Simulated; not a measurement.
# Si (Silicon): a point defect seen from the nuclei (Pb on a Si site)

Wanted: the field gradients around Pb on a Si site in Si (Silicon), cell charge -1, before and after the neighbours move. The cell is a supercell built from an entry of the Crystallography Open Database (COD) (listed for 43.0 GPa). Planned: a single point, then a relaxation.

Program: an electronic-structure code. Level of theory: DFT, PBE, plane-wave PAW, default files, scalar-relativistic. These are calculated values, not measurements.

## 1. Starting point

Symmetry: Pm, No. 6, monoclinic system. Conventional cell: a = 7.332 Å, b = 8.304 Å, c = 8.812 Å, α = 90.00°, β = 106.10°, γ = 90.00°. Around Pb (site symmetry m) lie 12 Si at 2.44 to 2.51 Å. Around Si (site symmetry m) lie 12 Si at 2.44 to 2.51 Å. Si (site symmetry m) is surrounded by 11 Si at 2.44 to 2.51 Å and 1 Pb at 2.44 Å. Only part of the 36 independent sites is listed.

As a file:

```
Pb Si
1.0
     7.33200    0.00000    0.00000
    -4.88800    8.46626    0.00000
     0.00000    0.00000    8.30400
Pb Si
1 47
Direct
  0.11111 0.16667 0.12500
  0.11111 0.16667 0.62500
  0.11111 0.41667 0.12500
  0.11111 0.41667 0.62500
  0.11111 0.66667 0.12500
  0.11111 0.66667 0.62500
  0.11111 0.91667 0.12500
  0.11111 0.91667 0.62500
  0.44444 0.16667 0.12500
  0.44444 0.16667 0.62500
  0.44444 0.41667 0.12500
  0.44444 0.41667 0.62500
  0.44444 0.66667 0.12500
  0.44444 0.66667 0.62500
  0.44444 0.91667 0.12500
  0.44444 0.91667 0.62500
  0.77778 0.16667 0.12500
  0.77778 0.16667 0.62500
  0.77778 0.41667 0.12500
  0.77778 0.41667 0.62500
  0.77778 0.66667 0.12500
  0.77778 0.66667 0.62500
  0.77778 0.91667 0.12500
  0.77778 0.91667 0.62500
  0.22222 0.08333 0.37500
  0.22222 0.08333 0.87500
  0.22222 0.33333 0.37500
  0.22222 0.33333 0.87500
  0.22222 0.58333 0.37500
  0.22222 0.58333 0.87500
  0.22222 0.83333 0.37500
  0.22222 0.83333 0.87500
  0.55556 0.08333 0.37500
  0.55556 0.08333 0.87500
  0.55556 0.33333 0.37500
  0.55556 0.33333 0.87500
  0.55556 0.58333 0.37500
  0.55556 0.58333 0.87500
  0.55556 0.83333 0.37500
  0.55556 0.83333 0.87500
  0.88889 0.08333 0.37500
  0.88889 0.08333 0.87500
  0.88889 0.33333 0.37500
  0.88889 0.33333 0.87500
  0.88889 0.58333 0.37500
  0.88889 0.58333 0.87500
  0.88889 0.83333 0.37500
  0.88889 0.83333 0.87500
```

Atom 1 of the input is the impurity.

## 2. Single point at the given positions

Contents of input.yaml:

```yaml
crystal:
  lattice:
    - [7.332, 0.0, 0.0]
    - [-4.888, 8.4662643472, 0.0]
    - [0.0, 0.0, 8.304]
  atoms:
    - { symbol: Pb, position: [0.1111111111, 0.1666666667, 0.125], spin: 1.0 }
    - { symbol: Si, position: [0.1111111111, 0.1666666667, 0.625] }
    - { symbol: Si, position: [0.1111111111, 0.4166666667, 0.125] }
    - { symbol: Si, position: [0.1111111111, 0.4166666667, 0.625] }
    - { symbol: Si, position: [0.1111111111, 0.6666666667, 0.125] }
    - { symbol: Si, position: [0.1111111111, 0.6666666667, 0.625] }
    - { symbol: Si, position: [0.1111111111, 0.9166666667, 0.125] }
    - { symbol: Si, position: [0.1111111111, 0.9166666667, 0.625] }
    - { symbol: Si, position: [0.4444444444, 0.1666666667, 0.125] }
    - { symbol: Si, position: [0.4444444444, 0.1666666667, 0.625] }
    - { symbol: Si, position: [0.4444444444, 0.4166666667, 0.125] }
    - { symbol: Si, position: [0.4444444444, 0.4166666667, 0.625] }
    - { symbol: Si, position: [0.4444444444, 0.6666666667, 0.125] }
    - { symbol: Si, position: [0.4444444444, 0.6666666667, 0.625] }
    - { symbol: Si, position: [0.4444444444, 0.9166666667, 0.125] }
    - { symbol: Si, position: [0.4444444444, 0.9166666667, 0.625] }
    - { symbol: Si, position: [0.7777777778, 0.1666666667, 0.125] }
    - { symbol: Si, position: [0.7777777778, 0.1666666667, 0.625] }
    - { symbol: Si, position: [0.7777777778, 0.4166666667, 0.125] }
    - { symbol: Si, position: [0.7777777778, 0.4166666667, 0.625] }
    - { symbol: Si, position: [0.7777777778, 0.6666666667, 0.125] }
    - { symbol: Si, position: [0.7777777778, 0.6666666667, 0.625] }
    - { symbol: Si, position: [0.7777777778, 0.9166666667, 0.125] }
    - { symbol: Si, position: [0.7777777778, 0.9166666667, 0.625] }
    - { symbol: Si, position: [0.2222222222, 0.0833333333, 0.375] }
    - { symbol: Si, position: [0.2222222222, 0.0833333333, 0.875] }
    - { symbol: Si, position: [0.2222222222, 0.3333333333, 0.375] }
    - { symbol: Si, position: [0.2222222222, 0.3333333333, 0.875] }
    - { symbol: Si, position: [0.2222222222, 0.5833333333, 0.375] }
    - { symbol: Si, position: [0.2222222222, 0.5833333333, 0.875] }
    - { symbol: Si, position: [0.2222222222, 0.8333333333, 0.375] }
    - { symbol: Si, position: [0.2222222222, 0.8333333333, 0.875] }
    - { symbol: Si, position: [0.5555555556, 0.0833333333, 0.375] }
    - { symbol: Si, position: [0.5555555556, 0.0833333333, 0.875] }
    - { symbol: Si, position: [0.5555555556, 0.3333333333, 0.375] }
    - { symbol: Si, position: [0.5555555556, 0.3333333333, 0.875] }
    - { symbol: Si, position: [0.5555555556, 0.5833333333, 0.375] }
    - { symbol: Si, position: [0.5555555556, 0.5833333333, 0.875] }
    - { symbol: Si, position: [0.5555555556, 0.8333333333, 0.375] }
    - { symbol: Si, position: [0.5555555556, 0.8333333333, 0.875] }
    - { symbol: Si, position: [0.8888888889, 0.0833333333, 0.375] }
    - { symbol: Si, position: [0.8888888889, 0.0833333333, 0.875] }
    - { symbol: Si, position: [0.8888888889, 0.3333333333, 0.375] }
    - { symbol: Si, position: [0.8888888889, 0.3333333333, 0.875] }
    - { symbol: Si, position: [0.8888888889, 0.5833333333, 0.375] }
    - { symbol: Si, position: [0.8888888889, 0.5833333333, 0.875] }
    - { symbol: Si, position: [0.8888888889, 0.8333333333, 0.375] }
    - { symbol: Si, position: [0.8888888889, 0.8333333333, 0.875] }
magnetization:
  spin_polarized: true
total_charge: -1
kpoints:
  mp_grid: { grid: [3, 2, 2] }
scf:
  occupations: { method: fermi_dirac, width: 0.01 }
hamiltonian:
  xc: pbe
  pseudopotentials: { kind: paw }
output:
  forces: true
  stress: true
  populations: true
  efg: { contact_densities: true }
```

Started as:

```
> dft run input.yaml --threads 4 --pin off --max-ram 8192MiB --backend cpu --events-out ev --progress --plain --runs-dir out
```

Standard output:

```text
Warning: RAYON_NUM_THREADS=4 ignored (pool sized by the plan → 4); use --threads N
Pb: output.efg is read without spin–orbit coupling, which moves field gradients at and beside such atoms by some per cent and up to a factor of two; PAW files take it under magnetization.noncollinear and magnetization.spin_orbit
Engine: dft, aarch64-unknown-linux-gnu
Pseudopotentials: kind: paw
Pseudopotential: Pb, paw, valence charge 14, recommended cutoff 420 eV (normal), Pb.paw
Pseudopotential: Si, paw, valence charge 4, recommended cutoff 420 eV (normal), Si.paw
Functional definition: PBE
  parameter kappa = 0.804
  parameter beta = 0.06672455060314922
  exchange = pbe_x(kappa = kappa, mu = beta*pi^2/3)
  correlation = pbe_c(beta = beta)
Crystal: 48 atoms, lattice volume = 515.468 Å³
Basis set: ecut = 420 eV, 10095 PW (Γ), exchange–correlation on 100×144×120 points (8 copies of the dense FFT grid, shifted against one another)
Bands: 150, of which v1, the nominal top of the filled ones, is band 102 counted from 1 (101 counted from 0)
Symmetry: 2 space group operations
Space group: Pm (ITA 6), of the structure as read, at distance tolerance 8.0e-5 Å
Magnetic group: BNS 6.18 (UNI 25), of the structure as read, at distance tolerance 8.0e-5 Å
k-points: 8 of 12 (time reversal used)
Non-local potential: Pb, projectors of the file, l = 0: 2, l = 1: 2, l = 2: 2, l = 3: 2
Non-local potential: Si, projectors of the file, l = 0: 2, l = 1: 2, l = 2: 2
PAW form: soft (Blöchl's): semilocal exchange-correlation on the pseudo side does not see the compensation charge
PAW one-centre angular grid: Pb, 590 points (default); XC on 64 Gauss nodes
PAW one-centre angular grid: Si, 110 points (default); XC on 64 Gauss nodes
Initial density: superposition of atomic densities (chi_scale 0.1, normalization cell, long waves kept (reshape's long-wave potential 0.14 eV rms))
Starting moments: Σ|m| = 1 μB on 1 of 48 sites
Initial wavefunctions: pseudopotential atomic-orbital guess
Functional: x = pbe(κ = 0.804, μ = 0.2195149727645171), c = pbe(β = 0.06672455060314922)
SCF iter   1: F=—  HF=-41726.050370 eV  |F-HF|=—  |Δ(HF+E_count)|=         —  Δρ=2.72e-2 (↑2.72e-2 ↓1.70e-2)  dr2=2.86e1  dr2_m=3.95e-1  M=0.097 μB ∫|m|=0.108 μB  β_m=0.30  ethr=3.10e-3  ⟨swp⟩=7.2  Hψ=13513  notcnv=0  defer=196
preconditioner: auto → Kerker (q_TF=auto, 2.336 Å⁻¹)  [metal: Δε(μ)=0.008 eV  Ē_g=10.157 eV  σ=0.010 eV  W_gap=0.21  n_scr=108 (ndim 8)  ℏωp=23.3 eV  f_vac=0.000  D(μ)=21.63/eV (n_scr^D=188)]
spin=Collinear: Kerker preconditioning applied to the charge; magnetization (m = ρ↑ − ρ↓) channel mixes plain (no charge-response kernel on spin).
SCF iter   2: F=—  HF=-41723.288036 eV  |F-HF|=—  |Δ(HF+E_count)|=    2.76e0  Δρ=1.93e-2 (↑1.93e-2 ↓1.32e-2)  dr2=1.48e1  dr2_m=2.03e-1  M=0.075 μB ∫|m|=0.080 μB  β_m=0.30  ethr=3.10e-3  ⟨swp⟩=2.6  Hψ=4410  notcnv=0  defer=476
SCF iter   3: F=—  HF=-41720.401804 eV  |F-HF|=—  |Δ(HF+E_count)|=    2.89e0  Δρ=7.91e-3 (↑5.03e-3 ↓7.91e-3)  dr2=2.97e-1  dr2_m=1.01e-1  M=0.086 μB ∫|m|=0.087 μB  β_m=0.30  ethr=3.10e-3  ⟨swp⟩=3.9  Hψ=3781  notcnv=0  defer=476
[... 5 lines left out ...]
spin-set hold released at iteration 7 (site moments contracting): the magnetisation degrees of freedom join the quasi-Newton model from the next iteration; the mixer history was flushed
[... 3 lines left out ...]
SCF iter  11: F=—  HF=-41720.290846 eV  |F-HF|=—  |Δ(HF+E_count)|=   1.06e-6  Δρ=2.81e-6 (↑2.80e-6 ↓2.81e-6)  dr2=1.56e-9  dr2_m=3.69e-8  M=0.002 μB ∫|m|=0.002 μB  β_m=0.93  ethr=4.93e-11  ⟨swp⟩=19.6  Hψ=19331  notcnv=0
SCF iter  12: F=—  HF=-41720.290846 eV  |F-HF|=—  |Δ(HF+E_count)|=   1.15e-7  Δρ=8.70e-7 (↑8.70e-7 ↓8.41e-7)  dr2=4.96e-10  dr2_m=3.41e-9  M=0.001 μB ∫|m|=0.001 μB  β_m=0.97  ethr=1.00e-12  ⟨swp⟩=3.5  Hψ=5914  notcnv=0
SCF iter  13: F=-41720.290846 eV  HF=-41720.290846 eV  |F-HF|=8.00e-11  |Δ(HF+E_count)|=   1.15e-8  Δρ=9.21e-8 (↑9.21e-8 ↓8.96e-8)  dr2=2.11e-11  dr2_m=3.23e-11  M=0.000 μB ∫|m|=0.000 μB  ethr=1.00e-12  ⟨swp⟩=3.0  Hψ=5377  notcnv=0
[... 85 lines left out ...]
            electrostatic potential = -1368.602848 V   contact ρ = 12814.259080 e/Å³   contact ρ_s (e/Å³): all electrons +0.000010, valence +0.000010
  atom  29  Si V_zz =    +0.623016   η = 0.5999   by run symmetry: allowed
            electrostatic potential = -1368.501419 V   contact ρ = 12813.658251 e/Å³   contact ρ_s (e/Å³): all electrons +0.000006, valence +0.000006
  atom  30  Si V_zz =    +0.623016   η = 0.5999   by run symmetry: allowed
            electrostatic potential = -1368.501419 V   contact ρ = 12813.658251 e/Å³   contact ρ_s (e/Å³): all electrons +0.000006, valence +0.000006
  atom  31  Si V_zz =    +0.645621   η = 0.6661   by run symmetry: allowed
            electrostatic potential = -1368.527879 V   contact ρ = 12813.595238 e/Å³   contact ρ_s (e/Å³): all electrons +0.000006, valence +0.000006
  atom  32  Si V_zz =    +0.645621   η = 0.6661   by run symmetry: allowed
            electrostatic potential = -1368.527879 V   contact ρ = 12813.595238 e/Å³   contact ρ_s (e/Å³): all electrons +0.000006, valence +0.000006
  atom  33  Si V_zz =    +0.736267   η = 0.2000   by run symmetry: allowed
            electrostatic potential = -1368.510261 V   contact ρ = 12813.791624 e/Å³   contact ρ_s (e/Å³): all electrons +0.000007, valence +0.000006
  atom  34  Si V_zz =    +0.736267   η = 0.2000   by run symmetry: allowed
            electrostatic potential = -1368.510261 V   contact ρ = 12813.791624 e/Å³   contact ρ_s (e/Å³): all electrons +0.000007, valence +0.000006
  atom  35  Si V_zz =    +0.674615   η = 0.6128   by run symmetry: allowed
            electrostatic potential = -1368.480108 V   contact ρ = 12813.562192 e/Å³   contact ρ_s (e/Å³): all electrons +0.000006, valence +0.000005
  atom  36  Si V_zz =    +0.674615   η = 0.6128   by run symmetry: allowed
            electrostatic potential = -1368.480108 V   contact ρ = 12813.562192 e/Å³   contact ρ_s (e/Å³): all electrons +0.000006, valence +0.000005
  atom  37  Si V_zz =    +0.620297   η = 0.1109   by run symmetry: allowed
            electrostatic potential = -1368.491049 V   contact ρ = 12813.690314 e/Å³   contact ρ_s (e/Å³): all electrons +0.000004, valence +0.000004
  atom  38  Si V_zz =    +0.620297   η = 0.1109   by run symmetry: allowed
            electrostatic potential = -1368.491049 V   contact ρ = 12813.690314 e/Å³   contact ρ_s (e/Å³): all electrons +0.000004, valence +0.000004
  atom  39  Si V_zz =    +0.788546   η = 0.3042   by run symmetry: allowed
            electrostatic potential = -1368.503527 V   contact ρ = 12813.702390 e/Å³   contact ρ_s (e/Å³): all electrons +0.000015, valence +0.000014
  atom  40  Si V_zz =    +0.788546   η = 0.3042   by run symmetry: allowed
            electrostatic potential = -1368.503527 V   contact ρ = 12813.702390 e/Å³   contact ρ_s (e/Å³): all electrons +0.000015, valence +0.000014
  atom  41  Si V_zz =    +0.831584   η = 0.4777   by run symmetry: allowed
            electrostatic potential = -1368.638144 V   contact ρ = 12814.359578 e/Å³   contact ρ_s (e/Å³): all electrons +0.000002, valence +0.000002
  atom  42  Si V_zz =    +0.831584   η = 0.4777   by run symmetry: allowed
            electrostatic potential = -1368.638144 V   contact ρ = 12814.359578 e/Å³   contact ρ_s (e/Å³): all electrons +0.000002, valence +0.000002
  atom  43  Si V_zz =    +0.677924   η = 0.8403   by run symmetry: allowed
            electrostatic potential = -1368.466144 V   contact ρ = 12813.505126 e/Å³   contact ρ_s (e/Å³): all electrons +0.000007, valence +0.000007
  atom  44  Si V_zz =    +0.677924   η = 0.8403   by run symmetry: allowed
            electrostatic potential = -1368.466144 V   contact ρ = 12813.505126 e/Å³   contact ρ_s (e/Å³): all electrons +0.000007, valence +0.000007
  atom  45  Si V_zz =    +0.715444   η = 0.3897   by run symmetry: allowed
            electrostatic potential = -1368.498951 V   contact ρ = 12813.744455 e/Å³   contact ρ_s (e/Å³): all electrons +0.000004, valence +0.000004
  atom  46  Si V_zz =    +0.715444   η = 0.3897   by run symmetry: allowed
            electrostatic potential = -1368.498951 V   contact ρ = 12813.744455 e/Å³   contact ρ_s (e/Å³): all electrons +0.000004, valence +0.000004
  atom  47  Si V_zz =    +0.578328   η = 0.6420   by run symmetry: allowed
            electrostatic potential = -1368.453981 V   contact ρ = 12813.486193 e/Å³   contact ρ_s (e/Å³): all electrons +0.000013, valence +0.000013
  atom  48  Si V_zz =    +0.578328   η = 0.6420   by run symmetry: allowed
            electrostatic potential = -1368.453981 V   contact ρ = 12813.486193 e/Å³   contact ρ_s (e/Å³): all electrons +0.000013, valence +0.000013
--- Band table (eV; the first three rows and the last of 16) ---
[... 4 lines left out ...]
--- Löwdin populations: 48 sites ---
  site symbol       q [e]    m [muB]
[... 48 lines left out ...]
  spilling = 0.034442 (of n_electrons = 203.000000)
```

Wall time 64 s (4 threads of Arm Neoverse V2, shared host); peak memory 2.2 GiB.

The run ends with no gap over 0.1 eV on the mesh, largest force 2.951 eV/Å, pressure 55.9 GPa.

The printed gradients, by site: 10 of 36, those nearest the defect, the farthest of each element and the two largest gradients.

| site | atoms | distance from the defect (Å) | V_zz (10²¹ V/m²) | η | C_Q (MHz) |
| --- | --- | --- | --- | --- | --- |
| Pb | 1 | 0.00 | 8.56 | 0.24 | – |
| Si11 | 11 | 2.44 | -0.53 | 0.03 | – |
| Si23 | 23 | 2.44 | -0.46 | 0.25 | – |
| Si3 | 3 | 2.44 | -0.72 | 0.47 | – |
| Si7 | 7 | 2.44 | -0.76 | 0.17 | – |
| Si9 | 9 | 2.44 | -0.90 | 0.35 | – |
| Si17 | 17 | 2.44 | -0.94 | 0.60 | – |
| Si27 | 27, 28 | 2.51 | 0.96 | 0.26 | – |
| Si41 | 41, 42 | 2.51 | 0.83 | 0.48 | – |
| Si6 | 6 | 6.41 | 0.56 | 0.74 | – |

V_zz is the principal component of the electric field gradient with the largest magnitude, η = (V_xx − V_yy)/V_zz and C_Q = eQV_zz/h. Nuclear quadrupole moments: year-2017 set (Pyykkö). A dash under C_Q marks elements without a common quadrupolar isotope.

Direction of the V_zz axis (Cartesian unit vector):

| site | atom | x | y | z |
| --- | --- | --- | --- | --- |
| Pb | 1 | 0.00 | 0.00 | 1.00 |
| Si2 | 2 | 0.00 | 0.00 | 1.00 |
| Si3 | 3 | 0.79 | 0.62 | 0.00 |
| Si4 | 4 | 0.39 | 0.92 | 0.00 |
| Si5 | 5 | 0.00 | 0.00 | 1.00 |
| Si6 | 6 | 0.00 | 0.00 | 1.00 |
| Si7 | 7 | 0.88 | 0.48 | 0.00 |
| Si8 | 8 | 0.55 | 0.84 | 0.00 |
| Si9 | 9 | 0.02 | 1.00 | 0.00 |

(Continued in part 2 of 2.)
